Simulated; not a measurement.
# CH₅FOSi₂: one molecule under many settings

How do the results and run time of CH₅FOSi₂ respond when the settings are drawn wide?

The runs use an electronic-structure code, Gaussian basis; the settings change from run to run.

### 1 The molecule

The geometry comes from an earlier relaxation with PBE0-D4 in a triple-zeta def2 set; it is a stationary point, not always the lowest conformer.

10 atoms, charge 0, spin multiplicity 1.

Atoms are counted from 1 here; the program's logs count them from 0.

Bond lengths: F1–Si2 1.583 Å, Si2–O3 1.633 Å, Si2–C4 1.795 Å, Si2–H6 1.469 Å, O3–C4 1.530 Å, C4–Si5 1.867 Å, C4–H7 1.091 Å, Si5–H8 1.486 Å, Si5–H9 1.487 Å, Si5–H10 1.486 Å. Angles: F1–Si2–O3 117.9°, F1–Si2–C4 121.6°, F1–Si2–H6 107.7°, O3–Si2–C4 52.8°, O3–Si2–H6 119.4°, C4–Si2–H6 127.0°, Si2–O3–C4 69.1°, Si2–C4–O3 58.2°, Si2–C4–Si5 125.3°, Si2–C4–H7 116.4°, O3–C4–Si5 113.5°, O3–C4–H7 110.3°, Si5–C4–H7 116.4°, C4–Si5–H8 111.2°, C4–Si5–H9 108.4°, C4–Si5–H10 109.2°, H8–Si5–H9 109.4°, H8–Si5–H10 109.1° and more.

Geometry (Å):

```
F    -2.5266    0.4811   -1.6946
Si   -1.1427    0.7480   -0.9732
O     0.1857    0.0126   -1.5735
C    -0.2039   -0.5827   -0.2187
Si    1.1084   -0.3702    1.0925
H    -1.0842    2.1759   -0.6330
H    -0.6024   -1.5904   -0.3477
H     2.3495   -1.1045    0.7344
H     0.5757   -0.8958    2.3778
H     1.4236    1.0749    1.2390
```

### 2 wB97X-V/def2-mTZVPP

This run has atoms shaken by 0.15 Å, high accuracy.

The input, in.yaml:

```yaml
crystal:
  periodic: [false, false, false]
  atoms:
    - {symbol: F, position_ang: [-2.398985, 0.571502, -1.742540]}
    - {symbol: Si, position_ang: [-1.358688, 0.831386, -1.021260]}
    - {symbol: O, position_ang: [0.047784, 0.175294, -1.475110]}
    - {symbol: C, position_ang: [-0.566610, -0.761462, -0.213278]}
    - {symbol: Si, position_ang: [1.296335, -0.632509, 0.963874]}
    - {symbol: H, position_ang: [-1.157646, 2.206886, -0.604961]}
    - {symbol: H, position_ang: [-0.901240, -1.676795, -0.178450]}
    - {symbol: H, position_ang: [2.435645, -1.252659, 0.970137]}
    - {symbol: H, position_ang: [0.683310, -0.835001, 2.244351]}
    - {symbol: H, position_ang: [1.292941, 0.990800, 1.276822]}
basis:
  gaussian: {orbitals: def2-mTZVPP}
hamiltonian: {xc: {name: wB97X-V}}
accuracy: high
output: {forces: true}
```

The run is started by

```
> dft run in.yaml --threads 4 --pin off --events-out ev --progress --plain --max-ram 10444MiB
```

The program printed:

```text
Functional definition: wB97X-V
  name "wB97X-V"
  cite "Mardirossian & Head-Gordon, Phys. Chem. Chem. Phys. 16, 9904 (2014) doi:10.1039/C3CP54374A"
  cite "Becke, J. Chem. Phys. 107, 8554 (1997) doi:10.1063/1.475007"
  cite "Vydrov & Van Voorhis, J. Chem. Phys. 133, 244103 (2010) doi:10.1063/1.3521275"
  parameter omega = 0.3/bohr
  parameter cx = 0.167
  parameter cx1 = 0.603
  parameter cx2 = 1.194
  parameter css0 = 0.556
  parameter css1 = -0.257
  parameter cos0 = 1.219
  parameter cos1 = -1.850
  parameter b = 6.0
  parameter c = 0.01
  exchange = spin_sum(e_x_unif_sr(omega)*poly(b97_u_x, 1 - cx, cx1, cx2)) + cx*exact_x_sr(omega) + exact_x_lr(omega)
  correlation = spin_sum(e_c_pw_same_spin*poly(b97_u_same, css0, css1))
      + integral(e_c_pw_opposite_spin*poly(b97_u_opposite, cos0, cos1)) + vv10(b, c)
2977 factors; integrals over basis functions are off by at most 2.1e-8 eV
500 factors; integrals over basis functions are off by at most 2.4e-9 eV
mean field evaluation 1: about -21624.6339 eV, gradient 5.7e1 eV
mean field evaluation 2: about -21622.7034 eV, gradient 6.8e1 eV
mean field evaluation 4: about -21630.1973 eV, gradient 3.6e0 eV
mean field evaluation 8: about -21630.3930 eV, gradient 2.1e-1 eV
mean field evaluation 16: about -21630.3932 eV, gradient 3.6e-4 eV
mean field -21630.39320005 eV, -794.9022884947 hartree, gradient 4.2e-8 eV, S^2 0.000000; 0 other end points of the search recorded, 0 dependent functions left out
the calculation of the forces begins
reference -21630.39319982 eV, -794.9022884862 hartree; 28, 28 occupied and 118, 118 virtual orbitals, 2977 factors
Total energy: -21630.39319982 eV, -794.9022884862 hartree
Atom 0 at    -2.398985     0.571502    -1.742540 Å, force   -22.149004    -4.833349   -14.986905 eV/Å
Atom 1 at    -1.358688     0.831386    -1.021260 Å, force    22.842799     2.949617    16.160305 eV/Å
Atom 2 at     0.047784     0.175294    -1.475110 Å, force    -0.263759    -2.115351    -0.612540 eV/Å
Atom 3 at    -0.566610    -0.761462    -0.213278 Å, force     5.150916     8.579471     1.317171 eV/Å
Atom 4 at     1.296335    -0.632509     0.963874 Å, force    -8.210845     5.668043     0.205688 eV/Å
Atom 5 at    -1.157646     2.206886    -0.604961 Å, force    -0.425975     0.429753     0.241130 eV/Å
Atom 6 at    -0.901240    -1.676795    -0.178450 Å, force    -1.878175    -5.351662    -1.615007 eV/Å
Atom 7 at     2.435645    -1.252659     0.970137 Å, force     4.406650    -2.500543    -0.881188 eV/Å
Atom 8 at     0.683310    -0.835001     2.244351 Å, force    -0.187858    -0.915982     1.207840 eV/Å
Atom 9 at     1.292941     0.990800     1.276822 Å, force     0.715251    -1.909996    -1.036493 eV/Å
Dipole moment:    -0.298112    -0.001458    -0.032849 e Å
```

Run time: 25 s. Hardware: 4 threads, shared host; peak memory 0.98 GiB.

Largest force 28.136 eV/Å, dipole 1.44 D.

### 3 RPBE/6-31G*

Options: charge -1, multiplicity 2.

The input, in.yaml:

```yaml
crystal:
  periodic: [false, false, false]
  atoms:
    - {symbol: F, position_ang: [-2.526602, 0.481051, -1.694628]}
    - {symbol: Si, position_ang: [-1.142744, 0.747989, -0.973208]}
    - {symbol: O, position_ang: [0.185742, 0.012594, -1.573538]}
    - {symbol: C, position_ang: [-0.203913, -0.582706, -0.218673]}
    - {symbol: Si, position_ang: [1.108402, -0.370226, 1.092501]}
    - {symbol: H, position_ang: [-1.084226, 2.175865, -0.632955]}
    - {symbol: H, position_ang: [-0.602369, -1.590380, -0.347711]}
    - {symbol: H, position_ang: [2.349512, -1.104479, 0.734408]}
    - {symbol: H, position_ang: [0.575664, -0.895821, 2.377845]}
    - {symbol: H, position_ang: [1.423634, 1.074913, 1.238959]}
basis:
  gaussian: {orbitals: "6-31G*"}
total_charge: -1
magnetization: {spin_polarized: true, initial_magnetization: 1}
hamiltonian: {xc: {name: RPBE}}
output: {forces: true}
```

Launched as before.

The program printed:

```text
Functional definition: RPBE
  name "RPBE"
  cite "Hammer, Hansen & Nørskov, Phys. Rev. B 59, 7413 (1999) doi:10.1103/PhysRevB.59.7413"
  cite "Perdew, Burke & Ernzerhof, Phys. Rev. Lett. 77, 3865 (1996) doi:10.1103/PhysRevLett.77.3865"
  parameter kappa = 0.804
  parameter beta = 0.06672455060314922
  exchange = rpbe_x(kappa = kappa, mu = beta*pi^2/3)
  correlation = pbe_c(beta = beta)
1058 factors; their error is unknown
mean field evaluation 1: about -21629.0217 eV, gradient 2.5e1 eV
mean field evaluation 2: about -21614.5743 eV, gradient 5.6e1 eV
mean field evaluation 4: about -21632.4771 eV, gradient 1.2e1 eV
mean field evaluation 8: about -21633.4541 eV, gradient 3.0e-1 eV
mean field evaluation 16: about -21633.3614 eV, gradient 2.2e-3 eV
mean field evaluation 32: about -21631.8576 eV, gradient 3.5e0 eV
mean field -21633.36135265 eV, -795.0113660909 hartree, gradient 7.6e-6 eV, S^2 0.752322; 5 other end points of the search recorded, 0 dependent functions left out
the calculation of the forces begins
reference -21633.36140014 eV, -795.0113678360 hartree; 29, 28 occupied and 64, 65 virtual orbitals, 1058 factors
Total energy: -21633.36140014 eV, -795.0113678360 hartree
Atom 0 at    -2.526602     0.481051    -1.694628 Å, force    -2.270344    -0.623633    -1.380394 eV/Å
Atom 1 at    -1.142744     0.747989    -0.973208 Å, force    -0.113886     2.171686     1.974465 eV/Å
Atom 2 at     0.185742     0.012594    -1.573538 Å, force     1.877536    -0.198396    -2.490310 eV/Å
Atom 3 at    -0.203913    -0.582706    -0.218673 Å, force     0.398858    -0.964359     1.051413 eV/Å
Atom 4 at     1.108402    -0.370226     1.092501 Å, force    -0.472489    -0.409097     0.140106 eV/Å
Atom 5 at    -1.084226     2.175865    -0.632955 Å, force     0.127096     0.560603    -0.141846 eV/Å
Atom 6 at    -0.602369    -1.590380    -0.347711 Å, force    -0.168260    -0.697175     0.129902 eV/Å
Atom 7 at     2.349512    -1.104479     0.734408 Å, force     0.440591    -0.333158    -0.060618 eV/Å
Atom 8 at     0.575664    -0.895821     2.377845 Å, force     0.225096    -0.076482     0.668510 eV/Å
Atom 9 at     1.423634     1.074913     1.238959 Å, force    -0.044199     0.570013     0.108772 eV/Å
Dipole moment:    -0.152974    -0.077638    -0.106564 e Å
```

It took 2.8 s on 4 threads, shared host.

Largest force 3.125 eV/Å, ⟨S²⟩ 0.752.

### 4 revPBE0/6-31++G**

This run has charge -1, multiplicity 2, D3(BJ) with three-body dispersion, the search for lower states set to off.

Changes to in.yaml since step 3:

```diff
@@ -14,6 +14,7 @@
 basis:
-  gaussian: {orbitals: "6-31G*"}
+  gaussian: {orbitals: "6-31++G**"}
 total_charge: -1
 magnetization: {spin_polarized: true, initial_magnetization: 1}
-hamiltonian: {xc: {name: RPBE}}
+hamiltonian: {xc: {name: revPBE0}, dispersion: d3bjatm}
+scf: {lower_state_search: off}
 output: {forces: true}
```

The command is unchanged.

The program printed:

```text
Functional definition: revPBE0
  name "revPBE0"
  cite "Zhang & Yang, Phys. Rev. Lett. 80, 890 (1998) doi:10.1103/PhysRevLett.80.890"
  cite "Adamo & Barone, J. Chem. Phys. 110, 6158 (1999) doi:10.1063/1.478522"
  cite "Perdew, Burke & Ernzerhof, Phys. Rev. Lett. 77, 3865 (1996) doi:10.1103/PhysRevLett.77.3865"
  parameter a = 0.25
  parameter kappa = 1.245
  parameter beta = 0.06672455060314922
  exchange = (1 - a)*pbe_x(kappa = kappa, mu = beta*pi^2/3) + a*exact_x
  correlation = pbe_c(beta = beta)
these checks for a lower state are left out or cut short: stability, starts, cluster_reference, orbital_swaps, neighbouring_geometries, increment
1150 factors; integrals over basis functions are off by at most 1.5e-3 eV
mean field evaluation 1: about -21624.6855 eV, gradient 3.3e1 eV
mean field evaluation 2: about -21602.3462 eV, gradient 7.5e1 eV
mean field evaluation 4: about -21630.5672 eV, gradient 8.5e0 eV
mean field evaluation 8: about -21631.1575 eV, gradient 1.0e0 eV
mean field evaluation 16: about -21631.2127 eV, gradient 9.4e-2 eV
mean field evaluation 32: about -21631.2143 eV, gradient 6.9e-4 eV
mean field -21631.21432906 eV, -794.9324644291 hartree, gradient 7.1e-6 eV, S^2 0.750602; 0 other end points of the search recorded, 0 dependent functions left out
the calculation of the forces begins
reference -21631.21438590 eV, -794.9324665182 hartree; 29, 28 occupied and 104, 105 virtual orbitals, 1150 factors
Total energy: -21631.67826504 eV, -794.9495137621 hartree
Atom 0 at    -2.526602     0.481051    -1.694628 Å, force    -1.141338    -0.248868    -0.920038 eV/Å
Atom 1 at    -1.142744     0.747989    -0.973208 Å, force    -0.120583     0.866637     1.773571 eV/Å
Atom 2 at     0.185742     0.012594    -1.573538 Å, force     0.979868    -0.156804    -0.936123 eV/Å
Atom 3 at    -0.203913    -0.582706    -0.218673 Å, force     0.139679    -0.389008     0.072975 eV/Å
Atom 4 at     1.108402    -0.370226     1.092501 Å, force    -0.278831    -0.154420     0.116464 eV/Å
Atom 5 at    -1.084226     2.175865    -0.632955 Å, force     0.145383     0.156503    -0.306527 eV/Å
Atom 6 at    -0.602369    -1.590380    -0.347711 Å, force    -0.077476    -0.219793     0.097070 eV/Å
Atom 7 at     2.349512    -1.104479     0.734408 Å, force     0.194566    -0.073153    -0.027280 eV/Å
Atom 8 at     0.575664    -0.895821     2.377845 Å, force     0.091772     0.012502     0.093621 eV/Å
Atom 9 at     1.423634     1.074913     1.238959 Å, force     0.066961     0.206404     0.036267 eV/Å
Dipole moment:     0.647697     1.057042    -0.520844 e Å
Checks for a lower state left out: stability, starts, cluster_reference, orbital_swaps, neighbouring_geometries, increment
```

Run time: 4.5 s. Hardware: 4 threads, shared host.

Largest force 1.978 eV/Å, ⟨S²⟩ 0.751.

### 5 PBE-QIDH/6-31++G**

Options: finite nuclei, the search for lower states set to light.

Changes to in.yaml since step 4:

```diff
@@ -14,7 +14,5 @@
 basis:
-  gaussian: {orbitals: "6-31++G**"}
-total_charge: -1
-magnetization: {spin_polarized: true, initial_magnetization: 1}
-hamiltonian: {xc: {name: revPBE0}, dispersion: d3bjatm}
-scf: {lower_state_search: off}
+  gaussian: {orbitals: "6-31++G**", nuclear_model: gaussian}
+hamiltonian: {xc: {name: PBE-QIDH}}
+scf: {lower_state_search: light}
 output: {forces: true}
```

The command is unchanged.

The program printed:

```text
Functional definition: PBE-QIDH
  name "PBE-QIDH"
  cite "Brémond, Sancho-García, Pérez-Jiménez & Adamo, J. Chem. Phys. 141, 031101 (2014) doi:10.1063/1.4890314"
  cite "Perdew, Burke & Ernzerhof, Phys. Rev. Lett. 77, 3865 (1996) doi:10.1103/PhysRevLett.77.3865"
  parameter a = 3^(-1/3)
  parameter c = 1/3
  exchange = (1 - a)*pbe_x + a*exact_x
  correlation = (1 - c)*pbe_c + c*(mp2_os + mp2_ss)
1150 factors; integrals over basis functions are off by at most 1.5e-3 eV
mean field evaluation 1: about -21606.0463 eV, gradient 4.7e1 eV
mean field evaluation 2: about -21606.1004 eV, gradient 4.7e1 eV
mean field evaluation 4: about -21610.5532 eV, gradient 5.4e0 eV
mean field evaluation 8: about -21610.6193 eV, gradient 2.4e-1 eV
mean field evaluation 16: about -21610.6195 eV, gradient 9.9e-5 eV
mean field -21610.61954633 eV, -794.1756201235 hartree, gradient 2.1e-6 eV, S^2 0.000000; 0 other end points of the search recorded, 0 dependent functions left out
13 core orbitals not correlated: weight in the atoms' cores, before any rotation towards them, 1.000 or more for the frozen orbitals, at most 0.000 for the correlated occupied ones
reference -21610.61957711 eV, -794.1756212548 hartree; 15, 15 occupied and 105, 105 virtual orbitals, 1150 factors
second order -21.26983538 eV of doubles, -0.00000000 eV of singles
the calculation of the forces begins
Total energy: -21617.70952224 eV, -794.4361719324 hartree
Atom 0 at    -2.526602     0.481051    -1.694628 Å, force    -0.596405    -0.134888    -0.287243 eV/Å
Atom 1 at    -1.142744     0.747989    -0.973208 Å, force     0.158203     0.659283     0.406002 eV/Å
Atom 2 at     0.185742     0.012594    -1.573538 Å, force     0.415759    -0.218010    -0.159129 eV/Å
Atom 3 at    -0.203913    -0.582706    -0.218673 Å, force    -0.127835    -0.216944     0.061575 eV/Å
Atom 4 at     1.108402    -0.370226     1.092501 Å, force     0.244006     0.022587     0.153677 eV/Å
Atom 5 at    -1.084226     2.175865    -0.632955 Å, force    -0.005643    -0.204759    -0.031726 eV/Å
Atom 6 at    -0.602369    -1.590380    -0.347711 Å, force     0.067909     0.110666    -0.018877 eV/Å
Atom 7 at     2.349512    -1.104479     0.734408 Å, force    -0.153438     0.079641     0.038983 eV/Å
Atom 8 at     0.575664    -0.895821     2.377845 Å, force     0.049265     0.058454    -0.144233 eV/Å
Atom 9 at     1.423634     1.074913     1.238959 Å, force    -0.051820    -0.156030    -0.019028 eV/Å
Dipole moment:    -0.118918     0.114413     0.349998 e Å
```

It took 4.9 s on 4 threads, shared host.

Largest force 0.790 eV/Å, dipole 1.86 D.

(Part 1 of 2 ends here.)
